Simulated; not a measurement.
# C₄H₆BCl: one molecule under many settings

Aim: run C₄H₆BCl under a spread of inputs, and see what each costs and gives.

The runs use an electronic-structure code, Gaussian basis; the settings change from run to run.

## Step 1: The molecule

An earlier PBE0-D4 in a triple-zeta def2 set relaxation fixed the geometry.

SMILES `C=C1B(Cl)C1C`, 12 atoms, charge 0, spin multiplicity 1.

Atoms are counted from 1 here; the program's logs count them from 0.

Bond lengths: C1–C2 1.324 Å, C1–H7 1.088 Å, C1–H8 1.086 Å, C2–B3 1.485 Å, C2–C5 1.521 Å, B3–Cl4 1.719 Å, B3–C5 1.538 Å, C5–C6 1.514 Å, C5–H9 1.095 Å, C6–H10 1.093 Å, C6–H11 1.093 Å, C6–H12 1.093 Å. Angles: C2–C1–H7 122.2°, C2–C1–H8 121.1°, H7–C1–H8 116.7°, C1–C2–B3 157.2°, C1–C2–C5 140.1°, B3–C2–C5 61.6°, C2–B3–Cl4 150.9°, C2–B3–C5 60.4°, Cl4–B3–C5 148.6°, C2–C5–B3 58.1°, C2–C5–C6 121.0°, C2–C5–H9 112.9°, B3–C5–C6 126.0°, B3–C5–H9 114.0°, C6–C5–H9 113.6°, C5–C6–H10 111.4°, C5–C6–H11 110.9°, C5–C6–H12 110.8° and more.

## Step 2: LC-wPBE/6-31G*

Options: multiplicity 3.

in.yaml

```yaml
crystal:
  periodic: [false, false, false]
  atoms:
    - {symbol: C, position_ang: [-0.051455, -1.979314, 0.555106]}
    - {symbol: C, position_ang: [-0.555007, -0.778634, 0.315046]}
    - {symbol: B, position_ang: [-1.486989, 0.225289, -0.257232]}
    - {symbol: Cl, position_ang: [-2.945447, 0.628360, -1.072408]}
    - {symbol: C, position_ang: [-0.141474, 0.684557, 0.329615]}
    - {symbol: C, position_ang: [1.056772, 1.162930, -0.462250]}
    - {symbol: H, position_ang: [0.952468, -2.117945, 0.949865]}
    - {symbol: H, position_ang: [-0.629690, -2.878396, 0.363345]}
    - {symbol: H, position_ang: [-0.220035, 1.139991, 1.322744]}
    - {symbol: H, position_ang: [1.993151, 0.932161, 0.053132]}
    - {symbol: H, position_ang: [1.013971, 2.243137, -0.619999]}
    - {symbol: H, position_ang: [1.090635, 0.682664, -1.442964]}
basis:
  gaussian: {orbitals: "6-31G*"}
magnetization: {spin_polarized: true, initial_magnetization: 2}
hamiltonian: {xc: {name: LC-wPBE}}
output: {forces: true}
```

The run is started by

```bash
$ dft run in.yaml --threads 4 --pin off --events-out ev --progress --plain --max-ram 10444MiB
```

What it wrote, cut to the lines that bear on the results:

```text
Functional definition: LC-wPBE
  name "LC-wPBE"
  cite "Vydrov & Scuseria, J. Chem. Phys. 125, 234109 (2006) doi:10.1063/1.2409292"
  cite "Heyd & Scuseria, J. Chem. Phys. 120, 7274 (2004) doi:10.1063/1.1668634"
  cite "Ernzerhof & Perdew, J. Chem. Phys. 109, 3313 (1998) doi:10.1063/1.476928"
  cite "Perdew, Burke & Ernzerhof, Phys. Rev. Lett. 77, 3865 (1996) doi:10.1103/PhysRevLett.77.3865"
  parent pbe
[...]
1288 factors; their error is unknown
393 factors; integrals over basis functions are off by at most 1.3e-5 eV
[...]
mean field -17433.07093211 eV, -640.6535401952 hartree, gradient 1.9e-5 eV, S^2 2.007255; 8 other end points of the search recorded, 0 dependent functions left out
[...]
reference -17433.07093212 eV, -640.6535401953 hartree; 27, 25 occupied and 79, 81 virtual orbitals, 1288 factors
Total energy: -17433.07093212 eV, -640.6535401953 hartree
Atom 0 at    -0.051455    -1.979314     0.555106 Å, force     3.353869    -7.079103     1.469496 eV/Å
Atom 1 at    -0.555007    -0.778634     0.315046 Å, force    -4.034838     8.661947    -2.152121 eV/Å
Atom 2 at    -1.486989     0.225289    -0.257232 Å, force     0.612404    -0.928735     0.786699 eV/Å
Atom 3 at    -2.945447     0.628360    -1.072408 Å, force    -0.408210     0.083635    -0.214507 eV/Å
Atom 4 at    -0.141474     0.684557     0.329615 Å, force    -0.069483    -0.802044    -0.331812 eV/Å
Atom 5 at     1.056772     1.162930    -0.462250 Å, force     0.409229    -0.083941     0.144984 eV/Å
Atom 6 at     0.952468    -2.117945     0.949865 Å, force    -0.060642    -0.075379     0.115064 eV/Å
Atom 7 at    -0.629690    -2.878396     0.363345 Å, force     0.077917    -0.042610    -0.017264 eV/Å
Atom 8 at    -0.220035     1.139991     1.322744 Å, force     0.063649     0.171178     0.243495 eV/Å
Atom 9 at     1.993151     0.932161     0.053132 Å, force     0.126906     0.055761    -0.016572 eV/Å
Atom 10 at     1.013971     2.243137    -0.619999 Å, force    -0.047348     0.022254     0.016932 eV/Å
Atom 11 at     1.090635     0.682664    -1.442964 Å, force    -0.023452     0.017036    -0.044395 eV/Å
Dipole moment:     0.471502    -0.265500     0.230951 e Å
```

Run time: 6 s. Hardware: 4 threads, shared host; peak memory 0.36 GiB.

Largest force 9.795 eV/Å, dipole 2.83 D, ⟨S²⟩ 2.007.

## Step 3: wB97X-V/pcseg-2

in.yaml: that of step 2 with these lines changed.

```diff
@@ -16,5 +16,4 @@
 basis:
-  gaussian: {orbitals: "6-31G*"}
-magnetization: {spin_polarized: true, initial_magnetization: 2}
-hamiltonian: {xc: {name: LC-wPBE}}
+  gaussian: {orbitals: pcseg-2}
+hamiltonian: {xc: {name: wB97X-V}}
 output: {forces: true}
```

Same command.

What it wrote, cut to the lines that bear on the results:

```text
Functional definition: wB97X-V
  name "wB97X-V"
  cite "Mardirossian & Head-Gordon, Phys. Chem. Chem. Phys. 16, 9904 (2014) doi:10.1039/C3CP54374A"
  cite "Becke, J. Chem. Phys. 107, 8554 (1997) doi:10.1063/1.475007"
  cite "Vydrov & Van Voorhis, J. Chem. Phys. 133, 244103 (2010) doi:10.1063/1.3521275"
[...]
      + integral(e_c_pw_opposite_spin*poly(b97_u_opposite, cos0, cos1)) + vv10(b, c)
1400 factors; their error is unknown
357 factors; integrals over basis functions are off by at most 2.0e-5 eV
[...]
mean field -17442.72632648 eV, -641.0083693935 hartree, gradient 3.1e-5 eV, S^2 0.000000; 0 other end points of the search recorded, 0 dependent functions left out
[...]
reference -17442.72632384 eV, -641.0083692964 hartree; 26, 26 occupied and 242, 242 virtual orbitals, 1400 factors
Total energy: -17442.72632384 eV, -641.0083692964 hartree
[...]
Atom 2 at    -1.486989     0.225289    -0.257232 Å, force    -0.089162     0.073157    -0.059278 eV/Å
Atom 3 at    -2.945447     0.628360    -1.072408 Å, force    -0.105985     0.033822    -0.058707 eV/Å
Atom 4 at    -0.141474     0.684557     0.329615 Å, force    -0.041793     0.143382     0.203847 eV/Å
Atom 5 at     1.056772     1.162930    -0.462250 Å, force     0.142108     0.061867    -0.117223 eV/Å
Atom 6 at     0.952468    -2.117945     0.949865 Å, force    -0.002470     0.016133     0.004604 eV/Å
Atom 7 at    -0.629690    -2.878396     0.363345 Å, force    -0.003415     0.007313    -0.002411 eV/Å
Atom 8 at    -0.220035     1.139991     1.322744 Å, force    -0.006996    -0.026756    -0.012789 eV/Å
Atom 9 at     1.993151     0.932161     0.053132 Å, force    -0.002169    -0.006911     0.003546 eV/Å
Atom 10 at     1.013971     2.243137    -0.619999 Å, force     0.004230     0.003617    -0.004462 eV/Å
Atom 11 at     1.090635     0.682664    -1.442964 Å, force     0.007547    -0.007367    -0.022374 eV/Å
Dipole moment:     0.242785    -0.062605     0.104835 e Å
```

It took 5.5 s on 4 threads, shared host; peak memory 0.98 GiB.

Largest force 0.312 eV/Å, dipole 1.31 D.

## Step 4: wPBEh/def2-TZVP

Options: multiplicity 3, atoms shaken by 0.15 Å.

in.yaml

```yaml
crystal:
  periodic: [false, false, false]
  atoms:
    - {symbol: C, position_ang: [0.205460, -2.207059, 0.809358]}
    - {symbol: C, position_ang: [-0.647975, -0.901363, 0.247989]}
    - {symbol: B, position_ang: [-1.757879, 0.485424, -0.210264]}
    - {symbol: Cl, position_ang: [-2.936265, 0.635508, -1.058236]}
    - {symbol: C, position_ang: [-0.312143, 0.751579, 0.229987]}
    - {symbol: C, position_ang: [0.933040, 1.101450, -0.471693]}
    - {symbol: H, position_ang: [1.084343, -2.261223, 1.024445]}
    - {symbol: H, position_ang: [-0.469884, -2.907394, 0.234179]}
    - {symbol: H, position_ang: [-0.087245, 1.115297, 1.438552]}
    - {symbol: H, position_ang: [2.108058, 1.214198, 0.049904]}
    - {symbol: H, position_ang: [1.126588, 2.143552, -0.579741]}
    - {symbol: H, position_ang: [1.142386, 0.425081, -1.615558]}
basis:
  gaussian: {orbitals: def2-TZVP}
magnetization: {spin_polarized: true, initial_magnetization: 2}
hamiltonian: {xc: {name: wPBEh}}
output: {forces: true}
```

The command is unchanged.

What it wrote, cut to the lines that bear on the results:

```text
Functional definition: wPBEh
  name "wPBEh"
  cite "Heyd, Scuseria & Ernzerhof, J. Chem. Phys. 118, 8207 (2003) doi:10.1063/1.1564060"
  cite "Krukau, Vydrov, Izmaylov & Scuseria, J. Chem. Phys. 125, 224106 (2006) doi:10.1063/1.2404663"
  cite "Heyd & Scuseria, J. Chem. Phys. 120, 7274 (2004) doi:10.1063/1.1668634"
  cite "Ernzerhof & Perdew, J. Chem. Phys. 109, 3313 (1998) doi:10.1063/1.476928"
  cite "Perdew, Burke & Ernzerhof, Phys. Rev. Lett. 77, 3865 (1996) doi:10.1103/PhysRevLett.77.3865"
  parent pbe
[...]
1421 factors; their error is unknown
105 factors; integrals over basis functions are off by at most 3.4e-7 eV
[...]
mean field -17426.98635484 eV, -640.4299361047 hartree, gradient 2.7e-5 eV, S^2 2.014799; 2 other end points of the search recorded, 0 dependent functions left out
[...]
Atom 2 at    -1.757879     0.485424    -0.210264 Å, force    12.363558    -4.737889     7.631118 eV/Å
Atom 3 at    -2.936265     0.635508    -1.058236 Å, force   -10.112492     1.652290    -6.994862 eV/Å
Atom 4 at    -0.312143     0.751579     0.229987 Å, force     1.720498    -2.476957     3.838420 eV/Å
Atom 5 at     0.933040     1.101450    -0.471693 Å, force     4.824183    -0.611259    -2.938027 eV/Å
Atom 6 at     1.084343    -2.261223     1.024445 Å, force    10.189436    -0.513041     2.779334 eV/Å
Atom 7 at    -0.469884    -2.907394     0.234179 Å, force     1.887623    -0.372588     1.138962 eV/Å
Atom 8 at    -0.087245     1.115297     1.438552 Å, force    -1.111424    -0.980334    -2.905378 eV/Å
Atom 9 at     2.108058     1.214198     0.049904 Å, force    -3.149821    -2.108387    -0.359591 eV/Å
Atom 10 at     1.126588     2.143552    -0.579741 Å, force    -1.207269     1.453458    -1.468104 eV/Å
Atom 11 at     1.142386     0.425081    -1.615558 Å, force    -0.738862     2.398641     3.575098 eV/Å
Dipole moment:    -0.020604     0.143346    -0.087805 e Å
```

Wall time 6 s (4 threads, shared host); peak memory 0.84 GiB.

Largest force 15.520 eV/Å, dipole 0.81 D, ⟨S²⟩ 2.015.

## Step 5: r2SCANh/x2c-TZVPPall

This run has unrestricted orbitals, atoms shaken by 0.08 Å.

in.yaml

```yaml
crystal:
  periodic: [false, false, false]
  atoms:
    - {symbol: C, position_ang: [-0.128842, -1.932734, 0.456816]}
    - {symbol: C, position_ang: [-0.603014, -0.891533, 0.382390]}
    - {symbol: B, position_ang: [-1.538140, 0.231412, -0.260832]}
    - {symbol: Cl, position_ang: [-2.997021, 0.812218, -1.114392]}
    - {symbol: C, position_ang: [-0.127461, 0.772070, 0.238008]}
    - {symbol: C, position_ang: [1.106014, 1.256247, -0.360312]}
    - {symbol: H, position_ang: [1.038932, -2.319185, 0.950161]}
    - {symbol: H, position_ang: [-0.658788, -2.978425, 0.367251]}
    - {symbol: H, position_ang: [-0.308655, 1.143275, 1.180839]}
    - {symbol: H, position_ang: [1.970215, 0.930425, 0.048365]}
    - {symbol: H, position_ang: [0.975196, 2.348090, -0.654612]}
    - {symbol: H, position_ang: [1.070386, 0.709711, -1.444229]}
basis:
  gaussian: {orbitals: x2c-TZVPPall}
magnetization: {spin_polarized: true, initial_magnetization: 0}
hamiltonian: {xc: {name: r2SCANh}}
```

Launched as before.

What it wrote, cut to the lines that bear on the results:

```text
Functional definition: r2SCANh
  name "r2SCANh"
  cite "Bursch, Neugebauer, Ehlert & Grimme, J. Chem. Phys. 156, 134105 (2022) doi:10.1063/5.0086040"
  cite "Furness, Kaplan, Ning, Perdew & Sun, J. Phys. Chem. Lett. 11, 8208 (2020) doi:10.1021/acs.jpclett.0c02405"
  cite "Furness, Kaplan, Ning, Perdew & Sun, J. Phys. Chem. Lett. 11, 9248 (2020) doi:10.1021/acs.jpclett.0c03077"
  parent r2scan
[...]
1541 factors; their error is unknown
[...]
mean field -17478.80810025 eV, -642.3343501226 hartree, gradient 4.9e-5 eV, S^2 0.000000; 0 other end points of the search recorded, 0 dependent functions left out
reference -17478.80811432 eV, -642.3343506395 hartree; 26, 26 occupied and 255, 255 virtual orbitals, 1541 factors
Total energy: -17478.80811432 eV, -642.3343506395 hartree
Relativity: scalar
```

Wall time 6.5 s (4 threads, shared host); peak memory 1.1 GiB.

⟨S²⟩ 0.000.

## Step 6: r2SCANh/x2c-TZVPPall

This run has D3(BJ) dispersion.

in.yaml

```yaml
crystal:
  periodic: [false, false, false]
  atoms:
    - {symbol: C, position_ang: [-0.051455, -1.979314, 0.555106]}
    - {symbol: C, position_ang: [-0.555007, -0.778634, 0.315046]}
    - {symbol: B, position_ang: [-1.486989, 0.225289, -0.257232]}
    - {symbol: Cl, position_ang: [-2.945447, 0.628360, -1.072408]}
    - {symbol: C, position_ang: [-0.141474, 0.684557, 0.329615]}
    - {symbol: C, position_ang: [1.056772, 1.162930, -0.462250]}
    - {symbol: H, position_ang: [0.952468, -2.117945, 0.949865]}
    - {symbol: H, position_ang: [-0.629690, -2.878396, 0.363345]}
    - {symbol: H, position_ang: [-0.220035, 1.139991, 1.322744]}
    - {symbol: H, position_ang: [1.993151, 0.932161, 0.053132]}
    - {symbol: H, position_ang: [1.013971, 2.243137, -0.619999]}
    - {symbol: H, position_ang: [1.090635, 0.682664, -1.442964]}
basis:
  gaussian: {orbitals: x2c-TZVPPall}
hamiltonian: {xc: {name: r2SCANh}, dispersion: d3bj}
```

The command is unchanged.

What it wrote, cut to the lines that bear on the results:

```text
Warning: the engine holds no damping parameters fitted to this dispersion correction and functional, so the run takes those fitted to r2scanh beside the three-body term, which d3bj leaves out (hamiltonian.dispersion, under Limitations)
Functional definition: r2SCANh
  name "r2SCANh"
  cite "Bursch, Neugebauer, Ehlert & Grimme, J. Chem. Phys. 156, 134105 (2022) doi:10.1063/5.0086040"
  cite "Furness, Kaplan, Ning, Perdew & Sun, J. Phys. Chem. Lett. 11, 8208 (2020) doi:10.1021/acs.jpclett.0c02405"
  cite "Furness, Kaplan, Ning, Perdew & Sun, J. Phys. Chem. Lett. 11, 9248 (2020) doi:10.1021/acs.jpclett.0c03077"
  parent r2scan
[...]
1541 factors; their error is unknown
[...]
mean field -17482.12366885 eV, -642.4561950212 hartree, gradient 2.0e-5 eV, S^2 0.000000; 0 other end points of the search recorded, 0 dependent functions left out
reference -17482.12368076 eV, -642.4561954590 hartree; 26, 26 occupied and 255, 255 virtual orbitals, 1541 factors
Total energy: -17482.20819215 eV, -642.4593011951 hartree
Relativity: scalar
```

Wall time 3 s (4 threads, shared host); peak memory 0.64 GiB.

(Part 1 of 2 ends here.)
